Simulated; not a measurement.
# Ge3Te2S: a trial structure relaxed

Aim: relax a trial structure of Ge3Te2S and see where it ends.

Program: an electronic-structure code. Level of theory: DFT PBE, scalar-relativistic, plane waves, PAW. These are calculated values, not measurements.

**1. Starting point**

Symmetry: P6/mmm, No. 191, hexagonal system. The conventional cell has a = 6.587 Å, b = 6.587 Å, c = 3.870 Å, α = 90.00°, β = 90.00°, γ = 120.00°. Ge (site symmetry mmm) has 4 Te at 2.71 Å and 4 Ge at 3.29 Å and 4 S at 3.82 Å as nearest neighbours. Around Te (site symmetry -6m2) lie 6 Ge at 2.71 Å. S (site symmetry 6/mmm) has 6 Te at 3.80 Å and 12 Ge at 3.82 Å and 2 S at 3.87 Å as nearest neighbours.

Structure file:

```cif
data_structure
_symmetry_space_group_name_H-M 'P 1'
_symmetry_Int_Tables_number 1
_cell_length_a 6.5868
_cell_length_b 6.5868
_cell_length_c 3.8701
_cell_angle_alpha 90.000
_cell_angle_beta 90.000
_cell_angle_gamma 120.000
_cell_volume 145.41
loop_
_atom_site_label
_atom_site_type_symbol
_atom_site_fract_x
_atom_site_fract_y
_atom_site_fract_z
_atom_site_occupancy
Ge1 Ge 0.50000 0.00000 0.50000 1
Ge2 Ge 0.50000 0.50000 0.50000 1
Ge3 Ge 0.00000 0.50000 0.50000 1
Te1 Te 0.33333 0.66667 0.00000 1
Te2 Te 0.66667 0.33333 0.00000 1
S1 S 0.00000 0.00000 0.00000 1
```

A structure generator made this guess: species swapped into a database cell of ErB2Rh3 (P6/mmm, No. 191), with S on the Er sites, Te on the B sites and Ge on the Rh sites. The dimensions are guesses.

**2. Probe: one point on a coarse mesh**

The input, input.yaml:

```yaml
crystal:
  lattice:
    - [6.5867535, 0.0, 0.0]
    - [-3.29337675, 5.70429586, 0.0]
    - [0.0, 0.0, 3.87010071]
  atoms:
    - { symbol: Ge, position: [0.5, 0.0, 0.5] }
    - { symbol: Ge, position: [0.5, 0.5, 0.5] }
    - { symbol: Ge, position: [0.0, 0.5, 0.5] }
    - { symbol: Te, position: [0.33333333, 0.66666667, 0.0] }
    - { symbol: Te, position: [0.66666667, 0.33333333, 0.0] }
    - { symbol: S, position: [0.0, 0.0, 0.0] }
basis:
  ecutwfc: 420
kpoints:
  mp_grid: { grid: [3, 3, 4] }
hamiltonian:
  xc: pbe
scf:
  occupations: { method: gaussian, width: 0.1 }
  lower_state_search: "off"
output:
  forces: true
  stress: true
  eigenvalues: true
```

The run is started by

```
$ dft run input.yaml --threads 1 --pin off --max-ram 2560MiB --backend cpu --events-out ev --progress --plain --runs-dir out
```

What it wrote, cut to the lines that bear on the results:

```text
[...]
SCF converged after 9 iterations
Free energy (F): -27742.299065 eV
[...]
E sigma→0 (E₀):  -27742.279916 eV
Entropy (-TS):   -0.038297 eV (-6.383 meV/atom)
Fermi energy:    9.316871 eV
[...]
--- Forces (eV/Å), atoms counted from 1 ---
  atom   1  Ge    -0.00000000     0.00000000     0.00000000
  atom   2  Ge     0.00000000     0.00000000     0.00000000
  atom   3  Ge    -0.00000000    -0.00000000     0.00000000
  atom   4  Te    -0.00000000    -0.00000000     0.00000000
  atom   5  Te     0.00000000     0.00000000     0.00000000
  atom   6  S      0.00000000    -0.00000000     0.00000000
[...]
--- Stress (GPa, compression-positive) ---
        7.975683       0.000000       0.000000
        0.000000       7.975683       0.000000
        0.000000       0.000000      15.058994
  P = ⅓ Tr σ = 10.3368 GPa (103.368 kbar)
--- Band table (eV; the first three rows and the last of 9) ---
[...]
```

Run time: 5.1 s. Hardware: 1 thread of Intel Xeon at 2.70GHz, shared host; peak memory 0.44 GiB.

The probe gives pressure 10.3 GPa, largest force 0.00 eV/Å, gap on this mesh none (metal). A cheap, loose relaxation comes first.

**3. A loose first relaxation**

Changes to input.yaml since step 2:

```diff
@@ -25 +25,6 @@
   eigenvalues: true
+relax:
+  adjacent_minimum: "off"
+  f_tol: 0.04
+  max_steps: 70
+  cell: { stress_tol: 0.4 }
```

The run is started by

```
$ dft run input.yaml --threads 1 --pin off --max-ram 2560MiB --backend cpu --events-out ev --progress --plain --runs-dir out
```

What it wrote:

```text
Warning: RAYON_NUM_THREADS=1 ignored (pool sized by the plan → 1); use --threads N
Engine: dft, x86_64-unknown-linux-gnu
Pseudopotentials: kind: paw
Pseudopotential: Ge, paw, valence charge 14, recommended cutoff 420 eV (normal), Ge.paw
Pseudopotential: Te, paw, valence charge 16, recommended cutoff 420 eV (normal), Te.paw
Pseudopotential: S, paw, valence charge 6, recommended cutoff 420 eV (normal), S.paw
Functional definition: PBE
  parameter kappa = 0.804
  parameter beta = 0.06672455060314922
  exchange = pbe_x(kappa = kappa, mu = beta*pi^2/3)
  correlation = pbe_c(beta = beta)
Crystal: 6 atoms, lattice volume = 145.410 Å³
Basis set: ecut = 420 eV, 2785 PW (Γ), exchange–correlation on 90×90×54 points (8 copies of the dense FFT grid, shifted against one another)
Bands: 48, of which v1, the nominal top of the filled ones, is band 40 counted from 1 (39 counted from 0)
Symmetry: 24 space group operations
Space group: P6/mmm (ITA 191), of the structure as read, at distance tolerance 5.3e-5 Å
k-points: 9 of 36
Non-local potential: Ge, projectors of the file, l = 0: 2, l = 1: 2, l = 2: 3, l = 3: 1
Non-local potential: Te, projectors of the file, l = 0: 2, l = 1: 2, l = 2: 2, l = 3: 2
Non-local potential: S, projectors of the file, l = 0: 2, l = 1: 2, l = 2: 2
PAW form: soft (Blöchl's): semilocal exchange-correlation on the pseudo side does not see the compensation charge
PAW one-centre angular grid: Ge, 590 points (default); XC on 64 Gauss nodes
PAW one-centre angular grid: Te, 590 points (default); XC on 64 Gauss nodes
PAW one-centre angular grid: S, 110 points (default); XC on 64 Gauss nodes
Initial density: superposition of atomic densities (neutral atoms: chi_scale 0, normalization atom), corrected by the library's trained network
Initial wavefunctions: pseudopotential atomic-orbital guess
Functional: x = pbe(κ = 0.804, μ = 0.2195149727645171), c = pbe(β = 0.06672455060314922)
SCF iter   1: F=—  HF=-27742.324148 eV  |F-HF|=—  |Δ(HF+E_count)|=         —  Δρ=7.34e-3  dr2=2.56e-1  ethr=1.77e-3  ⟨swp⟩=7.2  Hψ=1726  notcnv=0
preconditioner: auto → Resta (q_TF=auto, 2.470 Å⁻¹)  ε∞=5.1  [insulator: Δε(μ)=0.106 eV  Ē_g=8.293 eV  σ=0.100 eV  W_gap=0.51  n_scr=32 (ndim 8)  ℏωp=16.9 eV  f_vac=0.000  D(μ)=5.69/eV (n_scr^D=44)  ε∞_Penn≈5.1]
SCF iter   2: F=—  HF=-27742.302761 eV  |F-HF|=—  |Δ(HF+E_count)|=   2.14e-2  Δρ=2.82e-3  dr2=3.08e-2  ethr=3.20e-4  ⟨swp⟩=1.0  Hψ=504  notcnv=0  defer=1
preconditioner: auto → Kerker (q_TF=auto, 2.470 Å⁻¹)  [metal: Δε(μ)=0.060 eV  Ē_g=8.277 eV  σ=0.100 eV  W_gap=0.31  n_scr=32 (ndim 8)  ℏωp=16.9 eV  f_vac=0.000  D(μ)=7.00/eV (n_scr^D=68)]
SCF iter   3: F=—  HF=-27742.299442 eV  |F-HF|=—  |Δ(HF+E_count)|=   3.32e-3  Δρ=1.07e-3  dr2=1.99e-3  ethr=3.85e-5  ⟨swp⟩=1.4  Hψ=421  notcnv=0  defer=1
SCF iter   4: F=—  HF=-27742.299237 eV  |F-HF|=—  |Δ(HF+E_count)|=   2.06e-4  Δρ=5.15e-4  dr2=5.61e-4  ethr=2.48e-6  ⟨swp⟩=2.0  Hψ=686  notcnv=0  defer=1
SCF iter   5: F=—  HF=-27742.299048 eV  |F-HF|=—  |Δ(HF+E_count)|=   1.88e-4  Δρ=1.89e-4  dr2=5.20e-5  ethr=7.01e-7  ⟨swp⟩=2.0  Hψ=580  notcnv=0  defer=1
SCF iter   6: F=—  HF=-27742.299065 eV  |F-HF|=—  |Δ(HF+E_count)|=   1.67e-5  Δρ=6.30e-5  dr2=1.19e-5  ethr=6.50e-8  ⟨swp⟩=2.1  Hψ=577  notcnv=0  defer=1
SCF iter   7: F=—  HF=-27742.299064 eV  |F-HF|=—  |Δ(HF+E_count)|=   6.64e-7  Δρ=2.09e-5  dr2=8.32e-7  ethr=1.49e-8  ⟨swp⟩=2.7  Hψ=773  notcnv=0  defer=1
SCF iter   8: F=—  HF=-27742.299065 eV  |F-HF|=—  |Δ(HF+E_count)|=   5.86e-7  Δρ=1.05e-5  dr2=1.42e-7  ethr=1.04e-9  ⟨swp⟩=2.0  Hψ=739  notcnv=0  defer=1
SCF iter   9: F=-27742.299065 eV  HF=-27742.299065 eV  |F-HF|=2.46e-9  |Δ(HF+E_count)|=   1.79e-8  Δρ=2.21e-6  dr2=1.22e-8  ethr=1.25e-10  ⟨swp⟩=9.4  Hψ=1646  notcnv=0
SCF 1 converged in 9 iterations: F = -27742.299065 eV  dr2 = 1.22e-8
relax step   1: F+E_penalty+E_count = -27742.29906495 eV  Δ(F+E_penalty+E_count) = +0.000e0 eV  max|allowed force component| = 1.927e-17 eV/Å  Δτ_max = 0.0000 Å  P = +10.337 GPa  Ω = 145.410 Å³  (9 SCF iters, dr2 threshold 1.00e-7 eV, accepted)
Crystal: 6 atoms, lattice volume = 159.751 Å³
Basis set: ecut = 420 eV, 3157 PW (Γ), exchange–correlation on 90×90×54 points (8 copies of the dense FFT grid, shifted against one another)
Initial density: handed on by an earlier stage of this run
Initial wavefunctions: those handed on with the density
iter 1 solved again at ethr=8.61e-5 eV; its pass at ethr=3.10e-3 eV (dr2=6.89e-2 eV) is discarded
SCF iter   1: F=—  HF=-27743.010760 eV  |F-HF|=—  |Δ(HF+E_count)|=         —  Δρ=4.57e-3  dr2=7.19e-2  ethr=8.61e-5  ⟨swp⟩=1.9  Hψ=2076  notcnv=0
preconditioner: auto → Resta (q_TF=auto, 2.431 Å⁻¹)  ε∞=5.2  [insulator: Δε(μ)=0.180 eV  Ē_g=7.818 eV  σ=0.100 eV  W_gap=0.58  n_scr=44 (ndim 8)  ℏωp=16.1 eV  f_vac=0.009  D(μ)=2.45/eV (n_scr^D=8)  ε∞_Penn≈5.2]
SCF iter   2: F=—  HF=-27743.000074 eV  |F-HF|=—  |Δ(HF+E_count)|=   1.07e-2  Δρ=2.69e-3  dr2=2.60e-2  ethr=8.61e-5  ⟨swp⟩=1.2  Hψ=434  notcnv=0
SCF iter   3: F=—  HF=-27742.994348 eV  |F-HF|=—  |Δ(HF+E_count)|=   5.73e-3  Δρ=4.05e-4  dr2=3.41e-4  ethr=3.25e-5  ⟨swp⟩=2.0  Hψ=525  notcnv=0
SCF iter   4: F=—  HF=-27742.994395 eV  |F-HF|=—  |Δ(HF+E_count)|=   4.76e-5  Δρ=1.88e-4  dr2=7.85e-5  ethr=4.26e-7  ⟨swp⟩=2.0  Hψ=709  notcnv=0
SCF iter   5: F=—  HF=-27742.994400 eV  |F-HF|=—  |Δ(HF+E_count)|=   4.71e-6  Δρ=9.73e-5  dr2=1.48e-5  ethr=9.82e-8  ⟨swp⟩=2.0  Hψ=592  notcnv=0
SCF iter   6: F=—  HF=-27742.994404 eV  |F-HF|=—  |Δ(HF+E_count)|=   4.33e-6  Δρ=2.51e-5  dr2=1.59e-6  ethr=1.84e-8  ⟨swp⟩=2.3  Hψ=651  notcnv=0
SCF iter   7: F=-27742.994405 eV  HF=-27742.994405 eV  |F-HF|=1.39e-8  |Δ(HF+E_count)|=   9.53e-7  Δρ=7.85e-6  dr2=1.28e-7  ethr=7.50e-10  ⟨swp⟩=6.3  Hψ=1653  notcnv=0
SCF 2 converged in 7 iterations: F = -27742.994405 eV  dr2 = 1.28e-7
relax step   2: F+E_penalty+E_count = -27742.99440538 eV  Δ(F+E_penalty+E_count) = -6.953e-1 eV  max|allowed force component| = 1.677e-17 eV/Å  Δτ_max = 0.0000 Å  P = +4.003 GPa  Ω = 159.751 Å³  energy of the carried Pulay correction = -2.453e-3 eV  (7 SCF iters, dr2 threshold 6.00e-7 eV, accepted)
Crystal: 6 atoms, lattice volume = 169.759 Å³
Basis set: ecut = 420 eV, 3291 PW (Γ), exchange–correlation on 90×90×54 points (8 copies of the dense FFT grid, shifted against one another)
iter 1 solved again at ethr=2.84e-5 eV; its pass at ethr=3.10e-3 eV (dr2=2.27e-2 eV) is discarded
SCF iter   1: F=—  HF=-27743.169004 eV  |F-HF|=—  |Δ(HF+E_count)|=         —  Δρ=2.42e-3  dr2=2.38e-2  ethr=2.84e-5  ⟨swp⟩=2.0  Hψ=2136  notcnv=0
preconditioner: auto → LDOS  [insulator: Δε(μ)=0.117 eV  Ē_g=7.502 eV  σ=0.100 eV  W_gap=0.58  n_scr=44 (ndim 8)  ℏωp=15.6 eV  f_vac=0.019  D(μ)=1.85/eV (n_scr^D=6)  ε∞_Penn≈5.3  β→1.0]
SCF iter   2: F=—  HF=-27743.173960 eV  |F-HF|=—  |Δ(HF+E_count)|=   4.96e-3  Δρ=3.03e-3  dr2=6.37e-2  ethr=2.84e-5  ⟨swp⟩=2.0  Hψ=620  notcnv=1  recentre
SCF iter   3: F=—  HF=-27743.165080 eV  |F-HF|=—  |Δ(HF+E_count)|=   8.88e-3  Δρ=7.02e-4  dr2=1.92e-3  ethr=2.84e-5  ⟨swp⟩=2.0  Hψ=548  notcnv=0
SCF iter   4: F=—  HF=-27743.164899 eV  |F-HF|=—  |Δ(HF+E_count)|=   1.82e-4  Δρ=9.37e-5  dr2=1.55e-5  ethr=2.40e-6  ⟨swp⟩=2.1  Hψ=594  notcnv=0
SCF iter   5: F=—  HF=-27743.164871 eV  |F-HF|=—  |Δ(HF+E_count)|=   2.81e-5  Δρ=3.73e-5  dr2=2.28e-6  ethr=1.94e-8  ⟨swp⟩=2.0  Hψ=696  notcnv=0
SCF iter   6: F=-27743.164870 eV  HF=-27743.164870 eV  |F-HF|=1.11e-7  |Δ(HF+E_count)|=   5.79e-7  Δρ=1.09e-5  dr2=3.22e-7  ethr=7.50e-10  ⟨swp⟩=7.0  Hψ=1835  notcnv=0
SCF 3 converged in 6 iterations: F = -27743.164870 eV  dr2 = 3.22e-7
relax step   3: F+E_penalty+E_count = -27743.16486985 eV  Δ(F+E_penalty+E_count) = -1.705e-1 eV  max|allowed force component| = 9.541e-18 eV/Å  Δτ_max = 0.0000 Å  P = +0.519 GPa  Ω = 169.759 Å³  energy of the carried Pulay correction = -4.057e-3 eV  (6 SCF iters, dr2 threshold 6.00e-7 eV, accepted)
Crystal: 6 atoms, lattice volume = 171.355 Å³
Basis set: ecut = 420 eV, 3339 PW (Γ), exchange–correlation on 90×90×54 points (8 copies of the dense FFT grid, shifted against one another)
iter 1 solved again at ethr=6.04e-7 eV; its pass at ethr=3.10e-3 eV (dr2=4.84e-4 eV) is discarded
SCF iter   1: F=—  HF=-27743.168114 eV  |F-HF|=—  |Δ(HF+E_count)|=         —  Δρ=3.50e-4  dr2=5.08e-4  ethr=6.04e-7  ⟨swp⟩=3.3  Hψ=2135  notcnv=0
preconditioner: auto → LDOS  [insulator: Δε(μ)=0.127 eV  Ē_g=7.445 eV  σ=0.100 eV  W_gap=0.60  n_scr=44 (ndim 8)  ℏωp=15.5 eV  f_vac=0.021  D(μ)=2.04/eV (n_scr^D=6)  ε∞_Penn≈5.4  β→1.0]
SCF iter   2: F=—  HF=-27743.168185 eV  |F-HF|=—  |Δ(HF+E_count)|=   7.13e-5  Δρ=4.36e-4  dr2=1.32e-3  ethr=6.04e-7  ⟨swp⟩=2.4  Hψ=699  notcnv=0
SCF iter   3: F=—  HF=-27743.168000 eV  |F-HF|=—  |Δ(HF+E_count)|=   1.85e-4  Δρ=7.24e-5  dr2=2.70e-5  ethr=6.04e-7  ⟨swp⟩=2.0  Hψ=549  notcnv=0
SCF iter   4: F=-27743.167997 eV  HF=-27743.167997 eV  |F-HF|=2.05e-7  |Δ(HF+E_count)|=   2.72e-6  Δρ=9.77e-6  dr2=3.25e-7  ethr=7.50e-10  ⟨swp⟩=5.2  Hψ=2026  notcnv=0
SCF 4 converged in 4 iterations: F = -27743.167997 eV  dr2 = 3.25e-7
relax step   4: F+E_penalty+E_count = -27743.16799682 eV  Δ(F+E_penalty+E_count) = -3.127e-3 eV  max|allowed force component| = 9.734e-18 eV/Å  Δτ_max = 0.0000 Å  P = +0.055 GPa  Ω = 171.355 Å³  energy of the carried Pulay correction = -4.303e-3 eV  (4 SCF iters, dr2 threshold 6.00e-7 eV, accepted)
Basis set: ecut = 420 eV, 3339 PW (Γ), exchange–correlation on 96×96×60 points (8 copies of the dense FFT grid, shifted against one another)
Initial wavefunctions: pseudopotential atomic-orbital guess (no wavefunctions were taken with the density)
iter 1 solved again at ethr=2.24e-6 eV; its pass at ethr=3.10e-3 eV (dr2=1.79e-3 eV) is discarded
SCF iter   1: F=—  HF=-27743.066190 eV  |F-HF|=—  |Δ(HF+E_count)|=         —  Δρ=2.49e-3  dr2=6.05e-4  ethr=2.24e-6  ⟨swp⟩=2.6  Hψ=2596  notcnv=0
preconditioner: auto → LDOS  [insulator: Δε(μ)=0.130 eV  Ē_g=7.444 eV  σ=0.100 eV  W_gap=0.61  n_scr=44 (ndim 8)  ℏωp=15.5 eV  f_vac=0.021  D(μ)=2.01/eV (n_scr^D=6)  ε∞_Penn≈5.4  β→1.0]
SCF iter   2: F=—  HF=-27743.175811 eV  |F-HF|=—  |Δ(HF+E_count)|=   1.10e-1  Δρ=4.75e-4  dr2=1.02e-3  ethr=7.56e-7  ⟨swp⟩=2.4  Hψ=716  notcnv=0
SCF iter   3: F=—  HF=-27743.174834 eV  |F-HF|=—  |Δ(HF+E_count)|=   9.77e-4  Δρ=2.40e-4  dr2=2.99e-5  ethr=7.56e-7  ⟨swp⟩=2.0  Hψ=549  notcnv=0
SCF iter   4: F=—  HF=-27743.175680 eV  |F-HF|=—  |Δ(HF+E_count)|=   8.46e-4  Δρ=8.52e-5  dr2=2.83e-5  ethr=3.74e-8  ⟨swp⟩=2.0  Hψ=566  notcnv=0
SCF iter   5: F=—  HF=-27743.175708 eV  |F-HF|=—  |Δ(HF+E_count)|=   2.75e-5  Δρ=1.78e-5  dr2=4.97e-7  ethr=3.53e-8  ⟨swp⟩=1.9  Hψ=455  notcnv=0
SCF iter   6: F=—  HF=-27743.175705 eV  |F-HF|=—  |Δ(HF+E_count)|=   2.91e-6  Δρ=9.25e-6  dr2=2.33e-7  ethr=6.21e-10  ⟨swp⟩=2.0  Hψ=706  notcnv=0
SCF iter   7: F=—  HF=-27743.175705 eV  |F-HF|=—  |Δ(HF+E_count)|=   1.95e-7  Δρ=1.98e-6  dr2=4.60e-9  ethr=2.91e-10  ⟨swp⟩=2.0  Hψ=697  notcnv=0
SCF iter   8: F=-27743.175705 eV  HF=-27743.175705 eV  |F-HF|=7.17e-10  |Δ(HF+E_count)|=   1.29e-8  Δρ=4.27e-7  dr2=2.53e-10  ethr=4.80e-12  ⟨swp⟩=4.4  Hψ=1397  notcnv=0
SCF 5 converged in 8 iterations: F = -27743.175705 eV  dr2 = 2.53e-10
relax step   5: F+E_penalty+E_count = -27743.17570510 eV  Δ(F+E_penalty+E_count) = -7.708e-3 eV  max|allowed force component| = 9.734e-18 eV/Å  Δτ_max = 0.0000 Å  P = +0.132 GPa  Ω = 171.355 Å³  stress off target by 1.98e-1 GPa  SCF on the basis re-selected at this cell (its energy is not comparable with the rows above)  (8 SCF iters)
basis re-selected at this cell: Δ(F+E_penalty+E_count) = -7.708e-3 eV, ΔP = +0.077 GPa vs the last step (what re-selecting the basis moved, of the pressure what is left beyond the Pulay correction that the steps carried, after the strain that the cell walked since its last selection, with what the two solves' SCF thresholds leave and, on support functions, any second-order correction that the steps lacked; it is no measure of the basis error at this ecutwfc). The dense FFT grid was sized anew with the basis: this SCF ran on 48×48×30 points, the steps before it on 45×45×27, so part of this shift can come from that change (see relax.cell in the input reference). This SCF's stress stands 1.98e-1 GPa from its target on what of the cell is left free (relax.cell.stress_tol is 4.00e-1 GPa) and its largest allowed force component is 9.73e-18 eV/Å (relax.f_tol is 4.00e-2 eV/Å): within both
SCF converged after 8 iterations
Free energy (F): -27743.175705 eV
Harris-Foulkes:  -27743.175705 eV  (|F-HF|=7.17e-10)
Internal energy: -27743.165573 eV  (E = F + TS)
E sigma→0 (E₀):  -27743.170639 eV
Entropy (-TS):   -0.010132 eV (-1.689 meV/atom)
Fermi energy:    6.990022 eV
--- Per-component energies (eV) ---
  E_band       = -1102.606283
  E_kinetic    = 789.515639
  E_local      = -11403.544219  (includes V_loc(G=0)·N_el)
  E_nonlocal   = 648.571981
  E_hartree    = 5509.051513
  E_xc         = -567.361420
  E_vxc        = -481.964275  (∫ρ·V_xc dr)
  E_paw        = -15967.991979  (= ΣΔE_a)
  E_vpaw       = -1673.289332  (= ΣTr[D̂ρ^β])
  E_aug_tail   = 0.000638  (compensation charges beyond the density's cutoff)
  E_ewald      = -6751.407725
  E_smearing   = -0.010132  (= −TS)
  E_closure    = 0.000000  (closes the sum)
  Σ components = -27743.175705   (vs F -27743.175705, Δ=0.00e0)
--- Forces (eV/Å), atoms counted from 1 ---
  atom   1  Ge    -0.00000000    -0.00000000     0.00000000
  atom   2  Ge     0.00000000     0.00000000     0.00000000
  atom   3  Ge     0.00000000    -0.00000000     0.00000000
  atom   4  Te    -0.00000000    -0.00000000     0.00000000
  atom   5  Te     0.00000000     0.00000000     0.00000000
  atom   6  S      0.00000000     0.00000000     0.00000000
  max |Σ_I F_I| component: 4.63e-18 eV/Å
--- Stress (GPa, compression-positive) ---
        0.098785      -0.000000       0.000000
       -0.000000       0.098785       0.000000
        0.000000       0.000000       0.197700
  P = ⅓ Tr σ = 0.1318 GPa (1.318 kbar)
--- Band table (eV; the first three rows and the last of 9) ---
  k-point 0: bands = ["-30.3135", "-30.3116", "-30.3017", "-30.3017", "-30.3009", "-30.3009", "-30.2597", "-30.2597", "-30.2575", "-30.2575", "-18.2884", "-18.2806", "-18.2806", "-18.2709", "-18.2709", "-18.2679", "-18.2679", "-18.2671", "-18.2469", "-18.2419", "-18.2411", "-18.2322", "-18.2322", "-18.2178", "-18.2178", "-6.3848", "-4.7207", "-3.5235", "-1.5609", "-1.5609", "0.9856", "2.7099", "3.0945", "3.0945", "4.9552", "6.1197", "6.5018", "6.5018", "6.6639", "6.6639", "6.9531", "7.4389", "7.4389", "8.4246", "8.4246", "9.6246", "10.3723", "11.4492"]
  k-point 1: bands = ["-30.3123", "-30.3105", "-30.3021", "-30.3021", "-30.3011", "-30.3011", "-30.2597", "-30.2597", "-30.2575", "-30.2575", "-18.2872", "-18.2796", "-18.2796", "-18.2713", "-18.2713", "-18.2677", "-18.2677", "-18.2674", "-18.2490", "-18.2419", "-18.2404", "-18.2335", "-18.2335", "-18.2170", "-18.2170", "-5.9322", "-4.3976", "-3.4698", "-1.5205", "-1.1538", "-1.1538", "2.0698", "3.6091", "3.6091", "3.8200", "3.8200", "5.5359", "6.3458", "6.7025", "6.7025", "7.3552", "7.3552", "9.8212", "10.0309", "10.2645", "10.2645", "10.5088", "10.5088"]
  k-point 2: bands = ["-30.3111", "-30.3094", "-30.3025", "-30.3025", "-30.3012", "-30.3012", "-30.2596", "-30.2596", "-30.2576", "-30.2576", "-18.2860", "-18.2787", "-18.2787", "-18.2718", "-18.2718", "-18.2677", "-18.2676", "-18.2676", "-18.2511", "-18.2419", "-18.2397", "-18.2347", "-18.2347", "-18.2161", "-18.2161", "-5.0977", "-3.9743", "-3.4022", "-3.3126", "-0.5135", "-0.5135", "0.6044", "2.2097", "2.2097", "4.8090", "4.8090", "5.4643", "5.4643", "5.7891", "7.0895", "7.0895", "8.1898", "9.2168", "9.7905", "9.7905", "10.0472", "12.1813", "12.1813"]
  k-point 8: bands = ["-30.3103", "-30.3103", "-30.3026", "-30.3019", "-30.3019", "-30.3011", "-30.2604", "-30.2586", "-30.2586", "-30.2568", "-18.2820", "-18.2820", "-18.2785", "-18.2715", "-18.2697", "-18.2697", "-18.2661", "-18.2548", "-18.2548", "-18.2430", "-18.2430", "-18.2350", "-18.2281", "-18.2281", "-18.2178", "-4.5796", "-4.5796", "-3.4938", "-2.4686", "-2.4686", "-0.6003", "2.1410", "3.5356", "3.5356", "3.6963", "3.6963", "5.1821", "5.9252", "6.6672", "6.6672", "7.6370", "7.8716", "7.8716", "7.9746", "10.2829", "10.4224", "10.4224", "11.8090"]
--- Relaxed structure (4 steps of the walk, 4 accepted, 1 SCFs on fresh bases) ---
  F+E_penalty+E_count = -27743.17570510 eV   max|allowed force component| = 9.734e-18 eV/Å   (the final SCF, on the basis selected at the relaxed cell)
  cell:  # Å, volume = 171.3550 Å³
    - [6.830829993976426, 0.0, 0.0]
    - [-3.415414996988213, 5.915672303716289, 0.0]
    - [0.0, 0.0, 4.240521590192344]
  atoms:
    - { symbol: Ge, position: [0.5, 8.197260292894047e-35, 0.5] }
    - { symbol: Ge, position: [0.5, 0.5, 0.5] }
    - { symbol: Ge, position: [0.0, 0.5, 0.5] }
    - { symbol: Te, position: [0.33333333333333337, 0.6666666666666667, 0.0] }
    - { symbol: Te, position: [0.6666666666666667, 0.33333333333333337, 0.0] }
    - { symbol: S, position: [-6.280463417421891e-35, 5.744181929451061e-35, 0.0] }
```

Run time: 28 s. Hardware: 1 thread of Intel Xeon at 2.70GHz, shared host; peak memory 0.48 GiB.

Step by step:

| step | E - E(step 1) (eV/cell) | largest force component (eV/Å) | pressure (GPa) | volume (Å³) |
| --- | --- | --- | --- | --- |
| 1 | 0.0000 | 0.0000 | 10.34 | 145.41 |
| 2 | -0.6953 | 0.0000 | 4.00 | 159.75 |
| 3 | -0.8658 | 0.0000 | 0.52 | 169.76 |
| 4 | -0.8689 | 0.0000 | 0.05 | 171.36 |
| 5 | -0.8766 | 0.0000 | 0.13 | 171.36 |

Step 1 is the start. Step 5 repeats the geometry before it on a plane-wave basis chosen anew for that cell, so its energy need not be comparable with the rows above.

|  | before | after | change |
| --- | --- | --- | --- |
| a (Å) | 6.587 | 6.831 | +3.7 % |
| b (Å) | 6.587 | 6.831 | +3.7 % |
| c (Å) | 3.870 | 4.241 | +9.6 % |
| volume (Å³/atom) | 24.24 | 28.56 | +17.8 % |
| shortest distance (Å) | 2.713 | 2.895 | +6.7 % |
| space group (0.01 Å) | P6/mmm | P6/mmm | same |

The run keeps the 24 symmetry operations of the start, so it could not have lowered the symmetry.

(Part 1 of 3 ends here.)
